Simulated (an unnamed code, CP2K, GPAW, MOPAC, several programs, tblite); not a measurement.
# ScF3: cheap methods against density-functional theory, part 2 of 2

Aim: run ScF3 through methods of unlike cost and see what each gets, and at what price.

Several programs; a static lattice, no spin polarisation.

**6. GLLB-SC (model potential, GPAW 26.7.0)**

GLLB-SC adds a derivative discontinuity to the Kohn-Sham gap; it has no energy to relax with.

Contents of run.py:

```python
import json
from ase import Atoms
from gpaw import GPAW, PW, FermiDirac

atoms = Atoms(['Sc', 'F', 'F', 'F'],
              cell=[[2.84936, 1.645079, 2.326737], [-2.84936, 1.645079, 2.326737], [-0.0, -3.290157, 2.326737]],
              scaled_positions=[[0.0, 0.0, -0.0], [0.5, 0.0, 1.0], [1.0, 0.5, 0.0], [0.0, 1.0, 0.5]],
              pbc=True)
calc = GPAW(mode=PW(400), xc='GLLBSC', kpts={'size': (4, 4, 4), 'gamma': True},
            occupations=FermiDirac(0.02), maxiter=100, legacy_gpaw=True, txt='gpaw.txt')
atoms.calc = calc
res = {'energy': atoms.get_potential_energy(force_consistent=True)}
res['electrons'] = calc.get_number_of_electrons()
res['k'] = calc.get_ibz_k_points().tolist()
res['levels'] = [calc.get_eigenvalues(kpt=i).tolist() for i in range(len(res['k']))]
points = [[0.0, 0.0, 0.0], [-3.5e-05, 0.0, -0.5], [-7e-05, -0.5, -0.500035], [0.49993, -0.5, -0.500035]]
bands = calc.fixed_density(kpts=points, symmetry='off', nbands=round(res['electrons']) // 2 + 6, convergence={'bands': -2}, txt='bands.txt')
res['points'] = [bands.get_eigenvalues(kpt=i).tolist() for i in range(len(points))]
homo, lumo = bands.get_homo_lumo()
potential = calc.hamiltonian.xc.response.calculate_discontinuity_potential(homo, lumo)
res['discontinuity'] = bands.hamiltonian.xc.response.calculate_discontinuity(potential)
json.dump(res, open('results.json', 'w'))
print('free energy (eV):', round(res['energy'], 5))
```

The run is started by

```sh
$ python run.py
```

Output, shortened:

```text
[...]
  mode: {ecut: 400.0,
[...]
    cutoffs:
[...]
  Cutoff energy: 400.000 eV
[...]
  Total Charge: 0.000000
[...]
Number of atoms: 4
[...]
Number of bands in calculation: 24
Number of valence electrons: 32
[...]
iter:   1   -33.752587
[...]
iter:  16   -22.242388c  -7.50c -5.84c
Converged after 16 iterations.
Dipole moment: (-0.000000, 0.000000, 0.000000) |e|*Ang
Energy contributions relative to reference atoms: (reference = -28880.439885)
Kinetic:        +15.118255
Potential:      -13.888081
External:        +0.000000
XC:             -23.871716
Entropy (-ST):   -0.000000
Local:           +0.399153
SIC:             +0.000000
--------------------------
Free energy:    -22.242388
Extrapolated:   -22.242388
GLLBSC response reference energy: -6.39179 eV (from HOMO)
[...]
 Kpt  Band  Eigenvalues  Occupancy
  0    14     -6.82317    2.00000
  0    15     -6.82317    2.00000
  0    16      2.61335    0.00000
  0    17      2.61356    0.00000
  1    14     -6.85766    2.00000
  1    15     -6.85742    2.00000
  1    16      2.63398    0.00000
  1    17      2.96343    0.00000
Fermi level: -4.09671
Gap: 9.005 eV
Transition (v -> c):
  (s=0, k=16, n=15, [0.50, 0.00, 0.50]) -> (s=0, k=0, n=16, [0.00, 0.00, 0.00])
Direct/indirect transitions are different
Direct gap: 9.437 eV
Transition at: (s=0, k=0, n=15, [0.00, 0.00, 0.00])
free energy (eV): -22.24239
```

Kohn-Sham gap 9.01 eV; with the derivative discontinuity of 2.12 eV the gap is 11.12 eV.

**7. PBE (plane waves, the unnamed code)**

Contents of input.yaml:

```yaml
crystal:
  lattice:
    - [2.8493599365, 1.6450787263, 2.3267374864]
    - [-2.8493599365, 1.6450787263, 2.3267374864]
    - [0.0, -3.2901574527, 2.3267374864]
  atoms:
    - { symbol: Sc, position: [0.0, 0.0, 0.0] }
    - { symbol: F, position: [0.5, 0.0, 1.0] }
    - { symbol: F, position: [1.0, 0.5, 0.0] }
    - { symbol: F, position: [0.0, 1.0, 0.5] }
kpoints:
  mp_grid: { grid: [6, 6, 6] }
  band_path:
    path:
      - [0.0, 0.0, 0.0]
      - [-3.5077e-05, 0.0, -0.4999999988]
      - [-7.01564e-05, -0.5, -0.5000350782]
      - [0.4999298411, -0.5, -0.5000350782]
    npoints: 1
hamiltonian:
  xc: pbe
scf:
  occupations: { method: fixed }
  n_extra_bands: 5
output:
  forces: true
  stress: true
  eigenvalues: true
```

The run is started by

```sh
$ dft run input.yaml --threads 2 --pin off --max-ram 2764MiB --backend cpu --events-out ev --progress --plain --runs-dir out
```

Output, shortened:

```text
Warning: RAYON_NUM_THREADS=2 ignored (pool sized by the plan → 2); use --threads N
scf.n_extra_bands = 5 over 16 filled bands (N_el = 32.0): the run solves 21 bands
[...]
Pseudopotentials: kind: paw
Pseudopotential: Sc, paw, valence charge 11, recommended cutoff 420 eV (normal), Sc.paw
Pseudopotential: F, paw, valence charge 7, recommended cutoff 420 eV (normal), F.paw
Functional definition: PBE
[...]
Crystal: 4 atoms, lattice volume = 65.438 Å³
Basis set: ecut = 420 eV, 1309 PW (Γ), exchange–correlation on 54×54×54 points (8 copies of the dense FFT grid, shifted against one another)
Bands: 21, of which v1, the nominal top of the filled ones, is band 16 counted from 1 (15 counted from 0)
Symmetry: 12 space group operations
Space group: R-3m (ITA 166), of the structure as read, at distance tolerance 4.0e-5 Å
k-points: 32 of 216
[...]
SCF iter   1: F=—  HF=-4568.451164 eV  |F-HF|=—  |Δ(HF+E_count)|=         —  Δρ=5.14e-4  dr2=4.71e-5  ethr=1.77e-3  ⟨swp⟩=3.8  Hψ=2729  notcnv=0  defer=71
[...]
SCF iter   6: F=-4568.451042 eV  HF=-4568.451042 eV  |F-HF|=2.56e-9  |Δ(HF+E_count)|=   3.33e-8  Δρ=2.89e-6  dr2=2.70e-9  ethr=1.32e-10  ⟨swp⟩=7.0  Hψ=2964  notcnv=0
[...]
NSCF: frozen V_eff on 4 k-points
SCF converged after 6 iterations
Free energy (F): -4568.451042 eV
[...]
E sigma→0 (E₀):  -4568.451042 eV
Fermi energy:    -0.320314 eV
[...]
--- Forces (eV/Å), atoms counted from 1 ---
  atom   1  Sc     0.00000000     0.00000000    -0.00000000
  atom   2  F      0.00000000     0.00000000    -0.00000000
  atom   3  F      0.00000000    -0.00000000    -0.00000000
  atom   4  F      0.00000000    -0.00000000    -0.00000000
[...]
--- Stress (GPa, compression-positive) ---
        2.336160      -0.000000       0.000000
        0.000000       2.336160       0.000000
        0.000000       0.000000       2.332332
  P = ⅓ Tr σ = 2.3349 GPa (23.349 kbar)
--- Band table (eV; the first three rows and the last of 32) ---
[... band rows left out ...]
[...]
```

Run time: 1.6 s. Hardware: 2 threads of Arm Neoverse V1, shared host; peak memory 0.32 GiB.

Gap 6.28 eV; pressure 2.3 GPa.

An earlier relaxation at this level, not shown, gives 16.77 Å³ an atom.

Further single points at scaled volumes (its own cell, shape and fractional coordinates held; logs not shown):

```
volume (Å³/atom)  energy (meV/atom, from the lowest)
           15.76                                19.0
           16.26                                 4.5
           16.77                                 0.0
           17.27                                 4.0
           17.77                                15.1
```

A third-order Birch-Murnaghan fit gives V₀ = 16.77 Å³ an atom and B₀ = 90 GPa, with shape and fractional coordinates held.

**8. r2SCAN (plane waves, the unnamed code)**

Changes to input.yaml since step 7:

```diff
@@ -20,3 +20,3 @@
 hamiltonian:
-  xc: pbe
+  xc: r2scan
 scf:
```

The run is started by

```sh
$ dft run input.yaml --threads 2 --pin off --max-ram 2764MiB --backend cpu --events-out ev --progress --plain --runs-dir out
```

Output, shortened:

```text
Warning: RAYON_NUM_THREADS=2 ignored (pool sized by the plan → 2); use --threads N
scf.n_extra_bands = 5 over 16 filled bands (N_el = 32.0): the run solves 21 bands
[...]
Pseudopotentials: kind: paw
Pseudopotential: Sc, paw, valence charge 11, recommended cutoff 500 eV (meta_gga), Sc.paw
Pseudopotential: F, paw, valence charge 7, recommended cutoff 500 eV (meta_gga), F.paw
Functional definition: r2SCAN
[...]
Crystal: 4 atoms, lattice volume = 65.438 Å³
Basis set: ecut = 500 eV, 1647 PW (Γ), exchange–correlation on 120×120×120 points (64 copies of the dense FFT grid, shifted against one another)
Bands: 21, of which v1, the nominal top of the filled ones, is band 16 counted from 1 (15 counted from 0)
Symmetry: 12 space group operations
Space group: R-3m (ITA 166), of the structure as read, at distance tolerance 4.0e-5 Å
k-points: 32 of 216
[...]
SCF iter   1: F=—  HF=-4578.163758 eV  |F-HF|=—  |Δ(HF+E_count)|=         —  Δρ=1.31e-2  dr2=1.12e-1  dr2_τ=1.19e-1  ethr=1.77e-3  ⟨swp⟩=4.0  Hψ=2739  notcnv=0  defer=66
[...]
SCF iter   6: F=-4578.201922 eV  HF=-4578.201922 eV  |F-HF|=1.44e-7  |Δ(HF+E_count)|=   2.02e-6  Δρ=1.10e-5  dr2=8.89e-8  dr2_τ=5.93e-9  ethr=3.13e-10  ⟨swp⟩=9.0  Hψ=3245  notcnv=0
[...]
NSCF: frozen V_eff on 4 k-points
SCF converged after 6 iterations
Free energy (F): -4578.201922 eV
[...]
E sigma→0 (E₀):  -4578.201922 eV
Fermi energy:    -0.901968 eV
[...]
--- Forces (eV/Å), atoms counted from 1 ---
  atom   1  Sc     0.00000000     0.00000000     0.00000000
  atom   2  F     -0.00000000     0.00000000     0.00000000
  atom   3  F      0.00000000    -0.00000000    -0.00000000
  atom   4  F      0.00000000     0.00000000     0.00000000
[...]
--- Stress (GPa, compression-positive) ---
        0.046785      -0.000000       0.000000
       -0.000000       0.046785       0.000000
       -0.000000       0.000000       0.042840
  P = ⅓ Tr σ = 0.0455 GPa (0.455 kbar)
--- Band table (eV; the first three rows and the last of 32) ---
[... band rows left out ...]
[...]
```

It took 3.8 s on 2 threads of Arm Neoverse V1, shared host; peak memory 0.46 GiB.

Gap 6.98 eV; pressure 0.0 GPa.

An earlier relaxation at this level, not shown, gives 16.36 Å³ an atom.

Further single points at scaled volumes (its own cell, shape and fractional coordinates held; logs not shown):

```
volume (Å³/atom)  energy (meV/atom, from the lowest)
           15.38                                20.5
           15.87                                 4.9
           16.36                                 0.0
           16.85                                 4.1
           17.34                                16.1
```

A third-order Birch-Murnaghan fit gives V₀ = 16.37 Å³ an atom and B₀ = 98 GPa, with shape and fractional coordinates held.

**9. All methods side by side**

Run the same way but not shown above: PM7, GFN1-xTB (tblite), PBE/SZV, coarse PBE.

Gap and time are those of the single point on the reference cell; the volume comes from each method's relaxation, or else from its energy curve; the modulus is at fixed shape. Times are rough (shared host). GLLB-SC's gap includes its derivative discontinuity.

```
           method                 kind  gap (eV)  volume (Å³/atom)  B₀ (GPa)  atoms computed  CPU time
              PM6       semi-empirical      7.54                 –         –             108         –
              PM7       semi-empirical     13.42                 –         –             108         –
GFN1-xTB (tblite)        tight binding      1.78             16.78        29             108         –
GFN2-xTB (tblite)        tight binding      2.78             16.30        34             108         –
         PBE/DZVP          small basis      6.15             16.76        88               4         –
  PBE/single-zeta          small basis      5.47                 –         –               4         –
          PBE/SZV          small basis      5.06             16.54        98               4         –
       coarse PBE  low cutoff and mesh      6.17                 –         –               4    0.73 s
          GLLB-SC      model potential     11.12                 –         –               4         –
              PBE          plane waves      6.28             16.77        90               4     3.1 s
           r2SCAN          plane waves      6.98             16.36        98               4     7.3 s
```

**10. Outcome**

The summary covers parts 1 to 2.

| quantity | value |
| --- | --- |
| r2SCAN | gap 6.98 eV, 16.36 Å³/atom, B₀ 98 GPa |
| gap: nearest and farthest of the other methods | PM6 (+0.56 eV), PM7 (+6.44 eV) |
| volume: nearest and farthest of the other methods | GFN2-xTB (tblite) (-0.3 %), GFN1-xTB (tblite) (+2.6 %) |
| bulk modulus: nearest and farthest of the other methods | PBE/SZV (-1 %), GFN1-xTB (tblite) (-71 %) |

What this shows: For the gap, of the 9 methods compared (full PBE left aside), PM6 comes nearest to r2SCAN and PM7 is farthest. For the volume, of the 4 methods compared (full PBE left aside), GFN2-xTB (tblite) comes nearest to r2SCAN and GFN1-xTB (tblite) is farthest. Among the 4 methods compared for the bulk modulus (full PBE left aside), PBE/SZV is nearest to r2SCAN and GFN1-xTB (tblite) farthest. A minimal basis or a coarse cutoff and mesh shifts results by its own error, so closeness to r2SCAN can be chance. Cluster runs see only the k-points that fold onto the zone centre, so their gaps can miss the band edges. GLLB-SC is compared with its derivative discontinuity added. No volume is given for PM6, PM7, PBE/single-zeta, coarse PBE, which can hide a larger miss. r2SCAN is a yardstick, not the truth: it usually gives gaps below the measured ones.
